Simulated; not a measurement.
# NaTl: response to strain

NaTl is deformed so: zz strain of +1 %. What stress and forces result, by LAPW, PAW and all-electron datasets made for the crystal?

Computed with an electronic-structure code (DFT PBEsol, scalar-relativistic, unless a step's input says otherwise).

### 1 Starting point

The structure is cubic, space group Fd-3m (No. 227). The conventional cell has a = 7.471 Å, b = 7.471 Å, c = 7.471 Å, α = 90.00°, β = 90.00°, γ = 90.00°. Around Na (site symmetry -43m) lie 4 Na at 3.23 Å and 4 Tl at 3.23 Å. Around Tl (site symmetry -43m) lie 4 Na at 3.23 Å and 4 Tl at 3.23 Å.

Coordinates:

```xyz
4
Lattice="0.0000 3.7353 3.7353 3.7353 0.0000 3.7353 3.7353 3.7353 0.0000" Properties=species:S:1:pos:R:3 pbc="T T T"
Na    3.7353    3.7353    3.7353
Na    5.6029    5.6029    5.6029
Tl    0.0000    0.0000    0.0000
Tl    1.8677    1.8677    1.8677
```

Atoms are numbered in the order of the input: Na1, Na2, Tl3, Tl4.

### 2 The deformed structure

Space group Fd-3m before, I4_1/amd after.

### 3 LAPW, all electrons

File input.yaml:

```yaml
crystal:
  lattice:
    - [0.0, 3.7353, 3.772653]
    - [3.7353, 0.0, 3.772653]
    - [3.7353, 3.7353, 0.0]
  atoms:
    - { symbol: Na, position: [0.5, 0.5, 0.5] }
    - { symbol: Na, position: [0.75, 0.75, 0.75] }
    - { symbol: Tl, position: [0.0, 0.0, 0.0] }
    - { symbol: Tl, position: [0.25, 0.25, 0.25] }
kpoints:
  mp_grid: { grid: [10, 10, 10] }
  band_path:
    path:
      - [0.0, 0.0, 0.0]
      - [0.0, 0.5, 0.5]
      - [0.25, 0.75, 0.5]
      - [0.0, 0.5, 0.0]
      - [0.0, 0.0, 0.0]
      - [0.5, 0.5, 0.0]
      - [0.3725370062, 0.6274629938, 0.0]
      - [-0.3725370062, 0.3725370062, 0.0]
      - [0.0, 0.0, 0.0]
    npoints: 5
scf:
  occupations: { method: fermi_dirac, width: 0.05 }
hamiltonian:
  xc: pbesol
  pseudopotentials: { kind: all_electron, lapw: { basis_error: 0.001 } }
output:
  forces: true
  stress: true
  eigenvalues: true
```

Run with:

```
$ dft run input.yaml --threads 1 --pin off --max-ram 4096MiB --backend cpu --events-out ev --progress --plain --runs-dir out
```

What it wrote (excerpt; [...] marks lines left out):

```text
LAPW: plane waves up to 7.032 Å⁻¹, error target 1.0e-3 eV per atom; small_component_spin mean_spin; Na in spheres of 1.623 Å, 9 of its electrons in bands, Dirac shells []; Tl in spheres of 1.623 Å, 35 of its electrons in bands, Dirac shells []
[...]
Pseudopotentials: kind: all_electron
Pseudopotential: Na, LAPW, valence charge 9, Koelling and Harmon's equation, gaussian nucleus
Pseudopotential: Tl, LAPW, valence charge 35, Koelling and Harmon's equation, gaussian nucleus
Functional definition: PBEsol
[...]
Crystal: 4 atoms, lattice volume = 105.276 Å³
Basis set: ecut = 188.38512229861547 eV, 609 PW (Γ), exchange–correlation at level 2
Bands: 53, of which v1, the nominal top of the filled ones, is band 44 counted from 1 (43 counted from 0)
Symmetry: 16 space group operations
Space group: I41/amd (ITA 141), of the structure as read, at distance tolerance 4.7e-5 Å
k-points: 102 of 1000
[...]
SCF iter   1: F=—  HF=-1110075.308179 eV  |F-HF|=—  |Δ(HF+E_count)|=         —  Δρ=7.84e-3  dr2=1.34e-1  ethr=1.52e-4  ⟨swp⟩=3.0  Hψ=33796  notcnv=0
[...]
the basis was enlarged: its passes take 54.9 KiB over the memory plan, 1 of 1 planned eigensolver slots
[...]
SCF iter  10: F=-1110075.164912 eV  HF=-1110075.164912 eV  |F-HF|=2.10e-9  |Δ(HF+E_count)|=   5.29e-8  Δρ=6.44e-6  dr2=6.72e-8  ethr=4.37e-10  ⟨swp⟩=2.1  Hψ=16077  notcnv=0
[...]
NSCF: frozen V_eff on 41 k-points
SCF converged after 10 iterations
Free energy (F): -1110075.164912 eV
[...]
E sigma→0 (E₀):  -1110075.159973 eV
Entropy (-TS):   -0.009879 eV (-2.470 meV/atom)
Fermi energy:    10.232272 eV
[...]
--- Forces (eV/Å), atoms counted from 1 ---
  atom   1  Na    -0.00000000     0.00000000     0.00000000
  atom   2  Na    -0.00000000     0.00000000     0.00000000
  atom   3  Tl    -0.00000000    -0.00000000     0.00000000
  atom   4  Tl     0.00000000     0.00000000     0.00000000
[...]
--- Stress (GPa, compression-positive) ---
       -0.108770       0.000000       0.000000
        0.000000      -0.108770       0.000000
        0.000000       0.000000      -0.161308
  P = ⅓ Tr σ = -0.1263 GPa (-1.263 kbar)
--- Band table (eV; the first three rows and the last of 102) ---
[...]
```

It took 82 s on 1 thread of AMD EPYC 7R43 (Zen 3), shared host; peak memory 0.91 GiB.

In short: pressure -0.13 GPa; no gap.

### 4 Frozen-core PAW

File input.yaml:

```yaml
crystal:
  lattice:
    - [0.0, 3.7353, 3.772653]
    - [3.7353, 0.0, 3.772653]
    - [3.7353, 3.7353, 0.0]
  atoms:
    - { symbol: Na, position: [0.5, 0.5, 0.5] }
    - { symbol: Na, position: [0.75, 0.75, 0.75] }
    - { symbol: Tl, position: [0.0, 0.0, 0.0] }
    - { symbol: Tl, position: [0.25, 0.25, 0.25] }
kpoints:
  mp_grid: { grid: [10, 10, 10] }
scf:
  occupations: { method: fermi_dirac, width: 0.05 }
hamiltonian:
  xc: pbesol
  pseudopotentials: { kind: paw }
output:
  forces: true
  stress: true
  eigenvalues: true
  efg: { contact_densities: true }
```

Run with:

```
$ dft run input.yaml --threads 1 --pin off --max-ram 4096MiB --backend cpu --events-out ev --progress --plain --runs-dir out
```

What it wrote (excerpt; [...] marks lines left out):

```text
Tl: output.efg is read without spin–orbit coupling, which moves field gradients at and beside such atoms by some per cent and up to a factor of two; PAW files take it under magnetization.noncollinear and magnetization.spin_orbit
[...]
Pseudopotentials: kind: paw
Pseudopotential: Na, paw, valence charge 9, recommended cutoff 420 eV (normal)
Pseudopotential: Tl, paw, valence charge 13, recommended cutoff 420 eV (normal)
[... 1 set-up line as earlier in the session ...]
[...]
Crystal: 4 atoms, lattice volume = 105.276 Å³
Basis set: ecut = 420 eV, 2085 PW (Γ), exchange–correlation on 72×72×72 points (8 copies of the dense FFT grid, shifted against one another)
Bands: 27, of which v1, the nominal top of the filled ones, is band 22 counted from 1 (21 counted from 0)
[... 2 set-up lines as earlier in the session ...]
k-points: 102 of 1000
[...]
--- Stress (GPa, compression-positive) ---
       -0.108337       0.000000       0.000000
        0.000000      -0.108337       0.000000
        0.000000       0.000000      -0.160745
  P = ⅓ Tr σ = -0.1258 GPa (-1.258 kbar)
--- PAW observables at the nuclei: V_zz in 10²¹ V/m², potentials from the cell's mean, atoms counted from 1 ---
  atom   1  Na V_zz =    +0.021734   η = 0.0000   by run symmetry: allowed
            electrostatic potential = -979.878725 V   contact ρ = 5877.616581 e/Å³
  atom   2  Na V_zz =    +0.021734   η = 0.0000   by run symmetry: allowed
            electrostatic potential = -979.878725 V   contact ρ = 5877.616581 e/Å³
  atom   3  Tl V_zz =    +0.245077   η = 0.0000   by run symmetry: allowed
            electrostatic potential = -17130.093288 V   contact ρ = 15264431.237580 e/Å³
  atom   4  Tl V_zz =    +0.245077   η = 0.0000   by run symmetry: allowed
            electrostatic potential = -17130.093288 V   contact ρ = 15264431.237580 e/Å³
--- Band table (eV; the first three rows and the last of 102) ---
[... band rows left out ...]
[...]
```

Wall time 11 s (1 thread of AMD EPYC 7R43 (Zen 3), shared host); peak memory 0.6 GiB.

This run gives: pressure -0.13 GPa; no gap; Vzz Na1 0.02 (η = 0.00), Tl3 0.25 (η = 0.00) (10²¹ V/m²).

### 5 All-electron PAW on datasets made for the crystal

Changes to input.yaml since step 4:

```diff
@@ -16,3 +16,3 @@
   xc: pbesol
-  pseudopotentials: { kind: paw }
+  pseudopotentials: { kind: all_electron, datasets: crystal }
 output:
```

Run with:

```
$ dft run input.yaml --threads 1 --pin off --max-ram 4096MiB --backend cpu --events-out ev --progress --plain --runs-dir out
```

What it wrote (excerpt; [...] marks lines left out):

```text
[...]
Tl: output.efg is read without spin–orbit coupling, which moves field gradients at and beside such atoms by some per cent and up to a factor of two; PAW files take it under magnetization.noncollinear and magnetization.spin_orbit
[...]
[... 1 set-up line as earlier in the session ...]
Pseudopotential: Na, paw, valence charge 9, recommended cutoff 240 eV (normal), Koelling and Harmon's equation, gaussian nucleus
Pseudopotential: Tl, paw, valence charge 13, recommended cutoff 240 eV (normal), Koelling and Harmon's equation, gaussian nucleus
[... 1 set-up line as earlier in the session ...]
[...]
Crystal: 4 atoms, lattice volume = 105.276 Å³
Basis set: ecut = 240 eV, 893 PW (Γ), exchange–correlation on 54×54×54 points (8 copies of the dense FFT grid, shifted against one another)
Bands: 27, of which v1, the nominal top of the filled ones, is band 22 counted from 1 (21 counted from 0)
[...]
--- Stress (GPa, compression-positive) ---
       -0.110635       0.000000       0.000000
        0.000000      -0.110635       0.000000
        0.000000       0.000000      -0.163152
  P = ⅓ Tr σ = -0.1281 GPa (-1.281 kbar)
--- PAW observables at the nuclei: V_zz in 10²¹ V/m², potentials from the cell's mean, atoms counted from 1 ---
  atom   1  Na V_zz =    +0.021238   η = 0.0000   by run symmetry: allowed
            electrostatic potential = -978.877152 V   contact ρ = 5880.439019 e/Å³
  atom   2  Na V_zz =    +0.021238   η = 0.0000   by run symmetry: allowed
            electrostatic potential = -978.877152 V   contact ρ = 5880.439019 e/Å³
  atom   3  Tl V_zz =    +0.239647   η = 0.0000   by run symmetry: allowed
            electrostatic potential = -17127.158274 V   contact ρ = 15254216.310939 e/Å³
  atom   4  Tl V_zz =    +0.239647   η = 0.0000   by run symmetry: allowed
            electrostatic potential = -17127.158274 V   contact ρ = 15254216.310939 e/Å³
--- Band table (eV; the first three rows and the last of 102) ---
[... band rows left out ...]
[...]
```

Run time: 23 s. Hardware: 1 thread of AMD EPYC 7R43 (Zen 3), shared host; peak memory 0.81 GiB.

In short: pressure -0.13 GPa; no gap; Vzz Na1 0.02 (η = 0.00), Tl3 0.24 (η = 0.00) (10²¹ V/m²).

### 6 Side by side

Stress (GPa, compression positive):

```
          method     xx     yy     zz    yz    xz    xy
            LAPW  -0.11  -0.11  -0.16  0.00  0.00  0.00
             PAW  -0.11  -0.11  -0.16  0.00  0.00  0.00
crystal datasets  -0.11  -0.11  -0.16  0.00  0.00  0.00
```

| method | pressure (GPa) | Vzz Na1 (10²¹ V/m²) | Vzz Tl3 (10²¹ V/m²) | SCF cycles, by the record's count |
| --- | --- | --- | --- | --- |
| LAPW | -0.13 | – | – | 10 |
| PAW | -0.13 | 0.02 | 0.25 | 7 |
| crystal datasets | -0.13 | 0.02 | 0.24 | 9 |

### 7 What came out

| quantity | value |
| --- | --- |
| pressure | LAPW -0.13, PAW -0.13, crystal datasets -0.13 GPa |
| largest shear or deviatoric stress (LAPW) | 0.04 GPa |

In words: The largest part of the stress beyond the pressure is 0.04 GPa in size, in the zz component; the atoms are carried along and not relaxed. No run of the undeformed cell stands beside it, so pressure and stress hold what the given cell had before the change, as far as its symmetry allows. PAW: stress within 0.01 GPa of LAPW. Crystal datasets: stress within 0.01 GPa of LAPW. Spin-orbit coupling is left out, though the cell holds Tl; in elements this heavy it can shift bands and gaps by tenths of an eV.
